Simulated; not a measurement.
TlPt:

```
CELL_PARAMETERS angstrom
5.60500 0.00000 0.00000
-2.80250 4.85407 0.00000
0.00000 0.00000 4.63900
ATOMIC_POSITIONS crystal
Tl 0.00000 0.50000 0.00000
Tl 0.50000 0.50000 0.00000
Tl 0.50000 0.00000 0.00000
Pt 0.66667 0.33333 0.50000
Pt 0.33333 0.66667 0.50000
Pt 0.00000 0.00000 0.00000
```

- Program: an electronic-structure code
- Task: relaxation of cell and atoms
- Functional: PBE
- Potentials or basis: built-in PAW earlier set
- Cutoff: 900 eV
- Density cutoff: 3600 eV
- k mesh: 6 × 6 × 6
- Occupations: fermi-dirac, width 0.05 eV
- Spin: no spin polarisation

At the start: volume 21.04 Å³/atom.

Task: Where does the relaxation end?

Result: It ends after 11 steps and the volume is 25.35 Å³/atom (+20.5 %); space group P6/mmm (No. 191, to 0.05 Å).

Step by step:
| step | energy change (eV) | largest force (eV/Å) | volume (Å³) |
| --- | --- | --- | --- |
| 1 | 0.0000 | 0.0000 | 126.21 |
| 2 | -0.8139 | 0.0000 | 139.96 |
| 3 | -1.0516 | 0.0000 | 142.52 |
| 4 | -1.2870 | 0.0000 | 143.94 |
| 5 | -1.3972 | 0.0000 | 149.27 |
| 6 | -1.4161 | 0.0000 | 148.91 |
| 7 | -1.4169 | 0.0000 | 150.77 |
| 8 | -1.4330 | 0.0000 | 151.16 |
| 9 | -1.4354 | 0.0000 | 152.25 |
| 10 | -1.4356 | 0.0000 | 152.11 |
| 11 | -1.4361 | 0.0000 | 152.11 |

Final structure:
```
Tl Pt
1.0
     6.75159    0.00000    0.00000
    -3.37579    5.84705    0.00000
     0.00000    0.00000    3.85320
Tl Pt
3 3
Direct
  0.00000 0.50000 0.00000
  0.50000 0.50000 0.00000
  0.50000 0.00000 0.00000
  0.66667 0.33333 0.50000
  0.33333 0.66667 0.50000
  0.00000 0.00000 0.00000
```

Caveat: the volume moved by over 15 %; the plane-wave basis is chosen anew once the cell has moved, so the energies of steps on either side of that aren't comparable.

The PBE cell relaxation behind this (6 atoms in its input) took 4.8 min of wall time on 2 threads of Arm Neoverse V1, with a peak memory of 1.1 GiB. The command was `dft run input.yaml --threads 2 --pin off --max-ram 5632MiB --backend cpu --events-out ev --progress --plain --runs-dir out`. The host was shared, and the program was a development build.
